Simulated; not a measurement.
# CaMg3 under changes of volume

One of the cells (27.378 Å³/atom); the others are scaled copies at fixed shape and fractional positions:

```
Ca Mg
1.0
     3.40907    0.00000    0.00000
    -1.70454    2.95234    0.00000
     0.00000    0.00000   10.88068
Ca Mg
1 3
Direct
  0.00000 0.00000 0.50000
  0.66667 0.33333 0.23545
  0.66667 0.33333 0.76455
  0.00000 0.00000 0.00000
```

The cell comes from a database or a generator and needn't be the stable form of this composition.

| Property | Result |
| --- | --- |
| Program | unnamed code |
| Functional | PBE |
| Potentials or basis | built-in PAW |
| Cutoff | 420 eV (not typed: the program's choice for these potentials) |
| k mesh | 9 × 9 × 3 |
| Occupations | fermi-dirac, width 0.05 eV |
| Spin | no spin polarisation |

```tsv
volume (Å³/atom)	energy over the lowest point (meV/atom)	pressure (GPa)	largest force (eV/Å)
25.735	11.42	2.1	0.015
26.283	5.51	1.4	0.014
26.830	?	?	?
27.378	0.00	0.2	0.012
27.925	0.04	-0.3	0.011
28.473	1.73	-0.7	0.011
29.021	4.93	-1.2	0.010
```

What does the run at 26.830 Å³/atom give?

Energy over the lowest point 1.77 meV/atom; pressure 0.8 GPa; largest force 0.013 eV/Å.

Worked out: A Birch-Murnaghan fit of order 3 (a polynomial in V^(-2/3)) to the other rows has its minimum at 27.64 Å³/atom with B0 = V·E''(V) = 26 GPa and B' = 3.5 at fixed shape and positions, which overstates the stiffness. It gives 1.77 meV/atom at 26.830 Å³/atom, against the run's 1.77, and -dE/dV = 0.8 GPa, against 0.8.

Energies are extrapolated to zero smearing.

Cost: 7 timed runs behind this (PBE single point; inputs of 4 atoms) took 2.7 to 3.6 s of wall time each (median 3 s), on 2 threads of AMD EPYC 7R43 (Zen 3). Launch command: `dft run input.yaml --threads 2 --pin off --max-ram 5120MiB --backend cpu --events-out ev --progress --plain --runs-dir out`. The hosts were shared with other jobs. The program was a development build.
